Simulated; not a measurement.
**KNaICl: a line through a two-coordinate scan**

How does the energy of KNaICl (P4/mmm, No. 123; 4 atoms in the cell) vary with amplitude of mode 1 (98i cm⁻¹), at equal normal strain along x and y = −1.33 %?

Computed with an electronic-structure code (DFT PBEsol, scalar-relativistic, plane waves, PAW, unless a step's input says otherwise).

## Step 1: The starting structure

It takes space group P4/mmm (No. 123, tetragonal). Conventional cell: a = 4.426 Å, b = 4.426 Å, c = 6.685 Å, α = 90.00°, β = 90.00°, γ = 90.00°. K (site symmetry 4/mmm) is surrounded by 4 Cl at 3.13 Å and 2 I at 3.34 Å. Na (site symmetry 4/mmm) has 4 I at 3.13 Å and 2 Cl at 3.34 Å as nearest neighbours. I (site symmetry 4/mmm) is surrounded by 4 Na at 3.13 Å and 2 K at 3.34 Å. Around Cl (site symmetry 4/mmm) lie 4 K at 3.13 Å and 2 Na at 3.34 Å.

Coordinates:

```
K Na I Cl
1.0
     4.42610    0.00000    0.00000
     0.00000    4.42610    0.00000
     0.00000    0.00000    6.68483
K Na I Cl
1 1 1 1
Cartesian
  2.2131 2.2131 3.3424
  0.0000 0.0000 0.0000
  2.2131 2.2131 0.0000
  0.0000 0.0000 3.3424
```

It goes back to a database entry, which need not be the stable form.

It is the result of an earlier relaxation at this level (volume 32.74 Å³/atom; gap on the mesh: 4.03 eV).

## Step 2: Plan of the line

The energy is mapped over a normal mode and a strain (zone-centre modes of the cell shown) (x along [1 0 0], y along [0 1 0], z along [0 0 1] of the conventional cell).

First coordinate, amplitude of mode 1 (98i cm⁻¹), largest displacement in the unstrained cell: 11 values from −0.70 Å. Second coordinate, equal normal strain along x and y: 7 values from −4.00 %.

Nothing else is relaxed (the pattern is fixed in fractional coordinates). Energies count from the relaxed high-symmetry cell. Points are written as (first, second).

The modes come from a phonon run on the reference cell, made beforehand.

Displacement patterns for an amplitude of 1 (Å):

```
atom     x1     y1      z1
  K1  0.000  0.000   0.003
 Na2  0.000  0.000   1.000
  I3  0.000  0.000  -0.025
 Cl4  0.000  0.000  -0.562
```

## Step 3: Grid point (−0.70 Å, −1.33 %)

The input, input.yaml:

```yaml
crystal:
  lattice:
    - [4.3672348536, 0.0, 0.0]
    - [0.0, 4.3672348536, 0.0]
    - [0.0, 0.0, 6.6848318089]
  atoms:
    - { symbol: K, position: [0.5, 0.5, 0.4996922723] }
    - { symbol: Na, position: [0.0, 0.0, -0.1047146765] }
    - { symbol: I, position: [0.5, 0.5, 0.0026247333] }
    - { symbol: Cl, position: [0.0, 0.0, 0.5588521154] }
basis:
  ecutwfc: 520.0
kpoints:
  mp_grid: { grid: [4, 4, 2] }
hamiltonian:
  xc: pbesol
scf:
  occupations: { method: gaussian, width: 0.05 }
output:
  forces: true
  stress: true
  eigenvalues: true
```

On the command line:

```sh
$ dft run input.yaml --threads 1 --pin off --max-ram 2048MiB --backend cpu --events-out ev --progress --plain --runs-dir out
```

What it wrote (excerpt; [...] marks lines left out):

```text
Warning: RAYON_NUM_THREADS=1 ignored (pool sized by the plan → 1); use --threads N
[...]
Pseudopotentials: kind: paw
Pseudopotential: K, paw, valence charge 9, recommended cutoff 420 eV (normal), K.paw
Pseudopotential: Na, paw, valence charge 9, recommended cutoff 420 eV (normal), Na.paw
Pseudopotential: I, paw, valence charge 17, recommended cutoff 420 eV (normal), I.paw
Pseudopotential: Cl, paw, valence charge 7, recommended cutoff 420 eV (normal), Cl.paw
Functional definition: PBEsol
[...]
Crystal: 4 atoms, lattice volume = 127.498 Å³
Basis set: ecut = 520 eV, 3445 PW (Γ), exchange–correlation on 72×72×100 points (8 copies of the dense FFT grid, shifted against one another)
Bands: 26, of which v1, the nominal top of the filled ones, is band 21 counted from 1 (20 counted from 0)
Symmetry: 8 space group operations
Space group: P4mm (ITA 99), of the structure as read, at distance tolerance 5.0e-5 Å
k-points: 12 of 32
[...]
SCF iter   1: F=—  HF=-11490.986145 eV  |F-HF|=—  |Δ(HF+E_count)|=         —  Δρ=2.72e-3  dr2=8.93e-3  ethr=1.77e-3  ⟨swp⟩=9.4  Hψ=1740  notcnv=0
[...]
SCF iter   6: F=-11490.981681 eV  HF=-11490.981681 eV  |F-HF|=1.87e-8  |Δ(HF+E_count)|=   1.30e-6  Δρ=5.56e-6  dr2=5.07e-8  ethr=2.38e-10  ⟨swp⟩=8.0  Hψ=1519  notcnv=0
[...]
SCF converged after 6 iterations
Free energy (F): -11490.981681 eV
[...]
E sigma→0 (E₀):  -11490.981681 eV
Fermi energy:    4.456633 eV
[...]
--- Forces (eV/Å), atoms counted from 1 ---
  atom   1  K     -0.00000000     0.00000000    -0.05056250
  atom   2  Na     0.00000000     0.00000000     1.98554747
  atom   3  I     -0.00000000     0.00000000     0.02594311
  atom   4  Cl     0.00000000     0.00000000    -1.96080704
[...]
--- Stress (GPa, compression-positive) ---
        0.499535       0.000000       0.000000
        0.000000       0.499535       0.000000
        0.000000       0.000000       7.075706
  P = ⅓ Tr σ = 2.6916 GPa (26.916 kbar)
--- Band table (eV; the first three rows and the last of 12) ---
  k-point 0: bands = ["-47.1856", "-40.4254", "-40.4217", "-40.4177", "-40.4158", "-40.4158", "-25.5717", "-19.3389", "-19.2726", "-19.2726", "-10.7297", "-9.2108", "-9.1313", "-9.1313", "-8.3634", "0.5269", "1.1793", "1.1793", "1.9504", "2.3709", "2.3709", "6.4324", "7.9929", "8.4058", "10.0047"]
[...]
```

It took 7 s on 1 thread of Intel Xeon Platinum 8259CL at 2.50GHz (Skylake/Cascade Lake), shared host; peak memory 0.43 GiB.

Energy on the map's scale: 261 meV.

## Step 4: Point (−0.56 Å, −1.33 %)

The input, input.yaml:

```yaml
crystal:
  lattice:
    - [4.3672348536, 0.0, 0.0]
    - [0.0, 4.3672348536, 0.0]
    - [0.0, 0.0, 6.6848318089]
  atoms:
    - { symbol: K, position: [0.5, 0.5, 0.4997538178] }
    - { symbol: Na, position: [0.0, 0.0, -0.0837717412] }
    - { symbol: I, position: [0.5, 0.5, 0.0020997867] }
    - { symbol: Cl, position: [0.0, 0.0, 0.5470816923] }
basis:
  ecutwfc: 520.0
kpoints:
  mp_grid: { grid: [4, 4, 2] }
hamiltonian:
  xc: pbesol
scf:
  occupations: { method: gaussian, width: 0.05 }
output:
  forces: true
  stress: true
  eigenvalues: true
```

On the command line:

```sh
$ dft run input.yaml --threads 1 --pin off --max-ram 2048MiB --backend cpu --events-out ev --progress --plain --runs-dir out
```

What it wrote (excerpt; [...] marks lines left out):

```text
Warning: RAYON_NUM_THREADS=1 ignored (pool sized by the plan → 1); use --threads N
[...]
[... 6 set-up lines as earlier in the session ...]
[...]
Crystal: 4 atoms, lattice volume = 127.498 Å³
Basis set: ecut = 520 eV, 3445 PW (Γ), exchange–correlation on 72×72×100 points (8 copies of the dense FFT grid, shifted against one another)
Bands: 26, of which v1, the nominal top of the filled ones, is band 21 counted from 1 (20 counted from 0)
[... 2 set-up lines as earlier in the session ...]
[...]
SCF converged after 6 iterations
Free energy (F): -11491.236971 eV
[...]
E sigma→0 (E₀):  -11491.236971 eV
Fermi energy:    4.381001 eV
[...]
--- Forces (eV/Å), atoms counted from 1 ---
  atom   1  K     -0.00000000     0.00000000    -0.03394207
  atom   2  Na     0.00000000     0.00000000     0.56074080
  atom   3  I     -0.00000000     0.00000000     0.04554127
  atom   4  Cl    -0.00000000     0.00000000    -0.57220263
[...]
--- Stress (GPa, compression-positive) ---
        0.588751       0.000000       0.000000
        0.000000       0.588751       0.000000
        0.000000       0.000000       3.254259
  P = ⅓ Tr σ = 1.4773 GPa (14.773 kbar)
--- Band table (eV; the first three rows and the last of 12) ---
  k-point 0: bands = ["-47.3439", "-40.5077", "-40.5035", "-40.4940", "-40.4932", "-40.4932", "-25.4794", "-19.4405", "-19.4344", "-19.4344", "-10.5885", "-9.1333", "-9.0366", "-9.0366", "-8.4513", "0.5867", "1.3390", "1.3390", "1.9632", "2.2774", "2.2774", "6.3872", "8.0245", "8.4193", "9.9306"]
[...]
```

It took 6.1 s on 1 thread of Intel Xeon Platinum 8259CL at 2.50GHz (Skylake/Cascade Lake), shared host; peak memory 0.43 GiB.

Energy on the map's scale: 6 meV.

## Step 5: Point (−0.28 Å, −1.33 %)

The input, input.yaml:

```yaml
crystal:
  lattice:
    - [4.3672348536, 0.0, 0.0]
    - [0.0, 4.3672348536, 0.0]
    - [0.0, 0.0, 6.6848318089]
  atoms:
    - { symbol: K, position: [0.5, 0.5, 0.4998769089] }
    - { symbol: Na, position: [0.0, 0.0, -0.0418858706] }
    - { symbol: I, position: [0.5, 0.5, 0.0010498933] }
    - { symbol: Cl, position: [0.0, 0.0, 0.5235408461] }
basis:
  ecutwfc: 520.0
kpoints:
  mp_grid: { grid: [4, 4, 2] }
hamiltonian:
  xc: pbesol
scf:
  occupations: { method: gaussian, width: 0.05 }
output:
  forces: true
  stress: true
  eigenvalues: true
```

On the command line:

```sh
$ dft run input.yaml --threads 1 --pin off --max-ram 2048MiB --backend cpu --events-out ev --progress --plain --runs-dir out
```

What it wrote (excerpt; [...] marks lines left out):

```text
Warning: RAYON_NUM_THREADS=1 ignored (pool sized by the plan → 1); use --threads N
[...]
[... 6 set-up lines as earlier in the session ...]
[...]
Crystal: 4 atoms, lattice volume = 127.498 Å³
Basis set: ecut = 520 eV, 3445 PW (Γ), exchange–correlation on 72×72×100 points (8 copies of the dense FFT grid, shifted against one another)
Bands: 26, of which v1, the nominal top of the filled ones, is band 21 counted from 1 (20 counted from 0)
[... 2 set-up lines as earlier in the session ...]
[...]
SCF converged after 6 iterations
Free energy (F): -11491.273268 eV
[...]
E sigma→0 (E₀):  -11491.273268 eV
Fermi energy:    4.244851 eV
[...]
--- Forces (eV/Å), atoms counted from 1 ---
  atom   1  K     -0.00000000     0.00000000    -0.01218773
  atom   2  Na    -0.00000000     0.00000000    -0.14015406
  atom   3  I     -0.00000000     0.00000000     0.04124082
  atom   4  Cl     0.00000000     0.00000000     0.11122674
[...]
--- Stress (GPa, compression-positive) ---
        0.718562       0.000000       0.000000
        0.000000       0.718562       0.000000
        0.000000       0.000000       0.614763
  P = ⅓ Tr σ = 0.6840 GPa (6.840 kbar)
--- Band table (eV; the first three rows and the last of 12) ---
  k-point 0: bands = ["-47.6452", "-40.6383", "-40.6334", "-40.6165", "-40.6165", "-40.6157", "-25.3402", "-19.7315", "-19.7315", "-19.7202", "-10.3490", "-9.0170", "-8.8933", "-8.8933", "-8.5893", "0.7165", "1.5582", "1.5582", "2.0229", "2.1426", "2.1426", "6.2808", "8.0470", "8.4534", "9.8391"]
[...]
```

It took 7.3 s on 1 thread of Intel Xeon Platinum 8259CL at 2.50GHz (Skylake/Cascade Lake), shared host; peak memory 0.44 GiB.

That is −30 meV from the zero.

## Step 6: Grid point (−0.14 Å, −1.33 %)

The input, input.yaml:

```yaml
crystal:
  lattice:
    - [4.3672348536, 0.0, 0.0]
    - [0.0, 4.3672348536, 0.0]
    - [0.0, 0.0, 6.6848318089]
  atoms:
    - { symbol: K, position: [0.5, 0.5, 0.4999384545] }
    - { symbol: Na, position: [0.0, 0.0, -0.0209429353] }
    - { symbol: I, position: [0.5, 0.5, 0.0005249467] }
    - { symbol: Cl, position: [0.0, 0.0, 0.5117704231] }
basis:
  ecutwfc: 520.0
kpoints:
  mp_grid: { grid: [4, 4, 2] }
hamiltonian:
  xc: pbesol
scf:
  occupations: { method: gaussian, width: 0.05 }
output:
  forces: true
  stress: true
  eigenvalues: true
```

On the command line:

```sh
$ dft run input.yaml --threads 1 --pin off --max-ram 2048MiB --backend cpu --events-out ev --progress --plain --runs-dir out
```

What it wrote (excerpt; [...] marks lines left out):

```text
Warning: RAYON_NUM_THREADS=1 ignored (pool sized by the plan → 1); use --threads N
[...]
[... 6 set-up lines as earlier in the session ...]
[...]
Crystal: 4 atoms, lattice volume = 127.498 Å³
Basis set: ecut = 520 eV, 3445 PW (Γ), exchange–correlation on 72×72×100 points (8 copies of the dense FFT grid, shifted against one another)
Bands: 26, of which v1, the nominal top of the filled ones, is band 21 counted from 1 (20 counted from 0)
[... 2 set-up lines as earlier in the session ...]
[...]
SCF converged after 6 iterations
Free energy (F): -11491.246043 eV
[...]
E sigma→0 (E₀):  -11491.246043 eV
Fermi energy:    4.203654 eV
[...]
--- Forces (eV/Å), atoms counted from 1 ---
  atom   1  K      0.00000000     0.00000000    -0.00543931
  atom   2  Na    -0.00000000     0.00000000    -0.10583496
  atom   3  I     -0.00000000     0.00000000     0.02312599
  atom   4  Cl     0.00000000     0.00000000     0.08821759
[...]
--- Stress (GPa, compression-positive) ---
        0.754594       0.000000       0.000000
        0.000000       0.754594       0.000000
        0.000000       0.000000       0.277262
  P = ⅓ Tr σ = 0.5955 GPa (5.955 kbar)
--- Band table (eV; the first three rows and the last of 12) ---
  k-point 0: bands = ["-47.7334", "-40.6751", "-40.6700", "-40.6512", "-40.6512", "-40.6501", "-25.3022", "-19.8179", "-19.8179", "-19.8086", "-10.2824", "-8.9855", "-8.8542", "-8.8542", "-8.6279", "0.7509", "1.6111", "1.6111", "2.0482", "2.1105", "2.1105", "6.2447", "8.0474", "8.4653", "9.8191"]
[...]
```

Wall time 6 s (1 thread of Intel Xeon Platinum 8259CL at 2.50GHz (Skylake/Cascade Lake), shared host); peak memory 0.43 GiB.

That is −3.1 meV from the zero.

## Step 7: Point (0.00 Å, −1.33 %)

The input, input.yaml:

```yaml
crystal:
  lattice:
    - [4.3672348536, 0.0, 0.0]
    - [0.0, 4.3672348536, 0.0]
    - [0.0, 0.0, 6.6848318089]
  atoms:
    - { symbol: K, position: [0.5, 0.5, 0.5] }
    - { symbol: Na, position: [0.0, 0.0, 0.0] }
    - { symbol: I, position: [0.5, 0.5, 0.0] }
    - { symbol: Cl, position: [0.0, 0.0, 0.5] }
basis:
  ecutwfc: 520.0
kpoints:
  mp_grid: { grid: [4, 4, 2] }
hamiltonian:
  xc: pbesol
scf:
  occupations: { method: gaussian, width: 0.05 }
output:
  forces: true
  stress: true
  eigenvalues: true
```

On the command line:

```sh
$ dft run input.yaml --threads 1 --pin off --max-ram 2048MiB --backend cpu --events-out ev --progress --plain --runs-dir out
```

What it wrote (excerpt; [...] marks lines left out):

```text
Warning: RAYON_NUM_THREADS=1 ignored (pool sized by the plan → 1); use --threads N
[...]
[... 6 set-up lines as earlier in the session ...]
[...]
Crystal: 4 atoms, lattice volume = 127.498 Å³
Basis set: ecut = 520 eV, 3445 PW (Γ), exchange–correlation on 72×72×100 points (8 copies of the dense FFT grid, shifted against one another)
Bands: 26, of which v1, the nominal top of the filled ones, is band 21 counted from 1 (20 counted from 0)
Symmetry: 16 space group operations
Space group: P4/mmm (ITA 123), of the structure as read, at distance tolerance 5.0e-5 Å
[...]
SCF converged after 6 iterations
Free energy (F): -11491.234549 eV
[...]
E sigma→0 (E₀):  -11491.234549 eV
Fermi energy:    4.189222 eV
[...]
--- Forces (eV/Å), atoms counted from 1 ---
  atom   1  K      0.00000000     0.00000000     0.00000000
  atom   2  Na    -0.00000000     0.00000000     0.00000000
  atom   3  I      0.00000000    -0.00000000     0.00000000
  atom   4  Cl     0.00000000     0.00000000     0.00000000
[...]
--- Stress (GPa, compression-positive) ---
        0.767016       0.000000       0.000000
        0.000000       0.767016       0.000000
        0.000000       0.000000       0.187604
  P = ⅓ Tr σ = 0.5739 GPa (5.739 kbar)
--- Band table (eV; the first three rows and the last of 12) ---
  k-point 0: bands = ["-47.7639", "-40.6878", "-40.6826", "-40.6632", "-40.6632", "-40.6619", "-25.2892", "-19.8477", "-19.8477", "-19.8394", "-10.2597", "-8.9748", "-8.8408", "-8.8408", "-8.6411", "0.7622", "1.6281", "1.6281", "2.0578", "2.1005", "2.1005", "6.2317", "8.0470", "8.4697", "9.8128"]
[...]
```

It took 5.1 s on 1 thread of Intel Xeon Platinum 8259CL at 2.50GHz (Skylake/Cascade Lake), shared host; peak memory 0.47 GiB.

That is 8 meV from the zero.

## Step 8: What came out

| amplitude of mode 1 (98i cm⁻¹), largest displacement in the unstrained cell (Å) | step | energy (meV) | slope (meV per Å) | pressure (GPa) | band gap on the k-mesh (eV) | largest force on an atom (eV/Å) |
| --- | --- | --- | --- | --- | --- | --- |
| −0.70 | 3 | 261 | −3087 | 2.69 | 3.952 | 1.99 |
| −0.56 | 4 | 6 | −881 | 1.48 | 4.013 | 0.57 |
| −0.42 | – | −47 | −28 | 0.92 | 4.051 | 0.05 |
| −0.28 | 5 | −30 | 204 | 0.68 | 4.072 | 0.14 |
| −0.14 | 6 | −3.1 | 156 | 0.59 | 4.083 | 0.11 |
| 0.00 | 7 | 8 | 0 | 0.57 | 4.085 | 0.00 |
| 0.14 | – | −3.1 | −156 | 0.59 | 4.083 | 0.11 |
| 0.28 | – | −30 | −204 | 0.68 | 4.072 | 0.14 |
| 0.42 | – | −47 | 28 | 0.92 | 4.051 | 0.05 |
| 0.56 | – | 6 | 881 | 1.48 | 4.013 | 0.57 |
| 0.70 | – | 261 | 3087 | 2.69 | 3.952 | 1.99 |

Energies count from the relaxed high-symmetry cell. Rows without a step come from runs not printed here or follow by symmetry. Slopes come from the forces and the stress, not from differences of energies.

**Reading.** Along the line the energy is lowest at −0.42 Å, −47 meV from the zero. The line crosses 2 dips, all of one depth. The highest point, at −0.70 Å, lies 309 meV above the lowest. This is one cut through a surface in two coordinates; the map's lowest point lies off it. The cutoff or the k-mesh is coarse on purpose, so the map is rough. The reference is no minimum along the unstable mode, and wells on the map were not tested along the other modes. These runs have no spin-orbit coupling; with I it would split and shift bands. The settings are coarse, so take the values as rough.
